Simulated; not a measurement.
## Molecular dynamics of H₁₅O₈, charge -1

The input (input.yaml):

```yaml
accuracy: low
crystal:
  lattice:
    - [4.742395, 0.0, 0.0]
    - [0.0, 4.742395, 0.0]
    - [0.0, 0.0, 6.885598]
  atoms:
    - { symbol: H, position: [0.06887176, 0.07335786, 0.87366746] }
    - { symbol: H, position: [0.53002538, 0.21597706, 0.3741741] }
    - { symbol: H, position: [0.26273836, 1.05168526, 0.31260702] }
    - { symbol: H, position: [0.26092097, 0.72602403, 0.21680267] }
    - { symbol: H, position: [0.64761146, 0.07099641, 0.02545805] }
    - { symbol: H, position: [0.62592458, 0.40760448, 0.77611563] }
    - { symbol: H, position: [-0.09871814, 0.05894862, 0.34877395] }
    - { symbol: H, position: [0.75201381, -0.2450637, 0.06315534] }
    - { symbol: O, position: [0.16215155, 0.00857296, 0.7698502] }
    - { symbol: O, position: [-0.04184763, 0.47527454, -0.03770756] }
    - { symbol: O, position: [-0.06688778, 0.49849651, 0.56167048] }
    - { symbol: O, position: [0.02222729, 0.03001889, 0.23020374] }
    - { symbol: H, position: [0.53363698, 0.60357699, 0.27238513] }
    - { symbol: H, position: [0.13621319, 0.45756434, 0.89573709] }
    - { symbol: H, position: [0.00340554, 0.4453685, 1.09710052] }
    - { symbol: H, position: [1.29269919, 0.14755876, 0.72676925] }
    - { symbol: H, position: [1.14877471, 0.50882248, 0.57028097] }
    - { symbol: H, position: [0.38889349, 0.68819732, 0.84675817] }
    - { symbol: H, position: [-0.15590474, 0.67297193, 0.60291664] }
    - { symbol: O, position: [0.34070473, 0.55244482, 0.24229717] }
    - { symbol: O, position: [0.49265352, 0.03597425, 0.43682113] }
    - { symbol: O, position: [0.62238659, -0.12325766, 0.98150876] }
    - { symbol: O, position: [0.44359245, 0.47743297, 0.79499408] }
total_charge: -1
basis:
  ecutwfc: 420.0
kpoints:
  mp_grid: { grid: [2, 2, 1] }
hamiltonian:
  xc: pbe
scf:
  occupations: { method: fermi_dirac, width: 0.05 }
  lower_state_search: "off"
md:
  timestep: 0.75
  n_steps: 390
  ensemble: nve
  temperature: 1950.0
  initial_velocities: maxwell_boltzmann
  seed: 374045
```

Launched with:

```bash
$ dft run input.yaml --threads 1 --pin off --max-ram 3072MiB --backend cpu --events-out ev --progress --plain --runs-dir out
```

It goes on from the last frame of an earlier run, with new velocities.

Output, in part (step lines):

```
md step     0: t =     0.00 fs  T =  1950.0 K  F+E_penalty+E_count = -4773.66232624 eV  E_kin = 5.545254 eV  conserved = -4768.11707228 eV  (10 SCF iters)
md step     1: t =     0.75 fs  T =  1808.9 K  F+E_penalty+E_count = -4773.19042139 eV  E_kin = 5.144112 eV  conserved = -4768.04630954 eV  (9 SCF iters)
md step     2: t =     1.50 fs  T =  1680.0 K  F+E_penalty+E_count = -4772.79222164 eV  E_kin = 4.777588 eV  conserved = -4768.01463396 eV  (9 SCF iters)
md step     3: t =     2.25 fs  T =  1705.8 K  F+E_penalty+E_count = -4772.90367927 eV  E_kin = 4.850740 eV  conserved = -4768.05293926 eV  (9 SCF iters)
md step     4: t =     3.00 fs  T =  1737.6 K  F+E_penalty+E_count = -4773.00817087 eV  E_kin = 4.941265 eV  conserved = -4768.06690590 eV  (8 SCF iters)
md step     5: t =     3.75 fs  T =  1686.6 K  F+E_penalty+E_count = -4772.84093948 eV  E_kin = 4.796177 eV  conserved = -4768.04476223 eV  (8 SCF iters)
md step     6: t =     4.50 fs  T =  1631.0 K  F+E_penalty+E_count = -4772.66288736 eV  E_kin = 4.637990 eV  conserved = -4768.02489696 eV  (7 SCF iters)
md step     7: t =     5.25 fs  T =  1657.5 K  F+E_penalty+E_count = -4772.74197683 eV  E_kin = 4.713383 eV  conserved = -4768.02859347 eV  (9 SCF iters)
[... lines left out ...]
md step   390: t =   292.50 fs  T =  1667.8 K  F+E_penalty+E_count = -4772.80154997 eV  E_kin = 4.742859 eV  conserved = -4768.05869092 eV  (9 SCF iters)
```

The steps, from the saved trajectory:

```csv
time (fs),T (K),potential energy less start (eV),conserved less start (meV/atom)
0.0,1950,0.000,0.00
9.8,2013,-0.138,1.81
19.5,1736,0.661,2.24
29.2,1697,0.741,0.90
39.0,1758,0.595,2.13
48.8,1469,1.437,3.02
58.5,1757,0.604,2.36
68.2,1792,0.529,3.44
78.0,1633,0.965,2.80
87.8,1703,0.778,3.25
97.5,1848,0.367,3.41
107.2,1664,0.886,3.19
117.0,1737,0.640,1.56
126.8,1637,0.928,1.69
136.5,1370,1.740,3.90
146.2,1746,0.631,2.25
156.0,1439,1.513,2.66
165.8,1687,0.810,2.75
175.5,1396,1.642,2.89
185.2,1524,1.288,3.37
195.0,1415,1.593,3.12
204.8,1401,1.650,3.80
214.5,1461,1.470,3.42
224.2,1458,1.482,3.63
234.0,1558,1.185,3.00
243.8,1641,0.940,2.71
253.5,1254,2.054,3.30
263.2,1653,0.930,3.74
273.0,1757,0.619,3.04
282.8,1676,0.831,2.24
292.5,1668,0.861,2.54
```

All steps were run. The conserved energy stayed within 4.7 meV per atom of its start (net change 2.5 meV per atom), so there is no drift, though single steps change it by up to 71 meV in the whole system, a sign of fast motions only just resolved. A run of 0.29 ps of so small a system gives no equilibrium averages. Limits of this set-up: coarse k mesh, low accuracy level, charged cell in a uniform background, uncorrected.

Mean squared displacements from the first frame to the last, about the centre of mass: H 5.05 Å², O 0.70 Å².

Last frame:

```xyz
23
Lattice="4.7424 0.0000 0.0000 0.0000 4.7424 0.0000 0.0000 0.0000 6.8856" Properties=species:S:1:pos:R:3
H 0.232 0.677 4.715
H 2.102 -0.150 3.477
H -0.456 1.562 2.961
H 2.700 3.115 1.165
H 3.137 -0.452 0.362
H 3.250 4.870 4.524
H -0.060 -0.293 2.672
H 3.593 1.192 0.109
O 0.378 0.125 5.486
O -0.600 2.248 0.037
O 0.446 1.590 3.120
O -0.510 -0.650 1.803
H 2.047 1.783 1.190
H 0.441 2.319 6.745
H -1.665 3.119 6.212
H 5.995 0.284 6.116
H 5.658 2.437 2.643
H 1.644 3.327 5.410
H 0.349 -1.035 1.420
O 1.888 2.636 1.493
O 2.760 0.480 3.751
O 2.701 0.378 6.798
O 2.389 2.788 5.254
```

The run took 23 min on 1 thread of AMD EPYC 7571, on a shared host, peak memory 0.5 GiB.
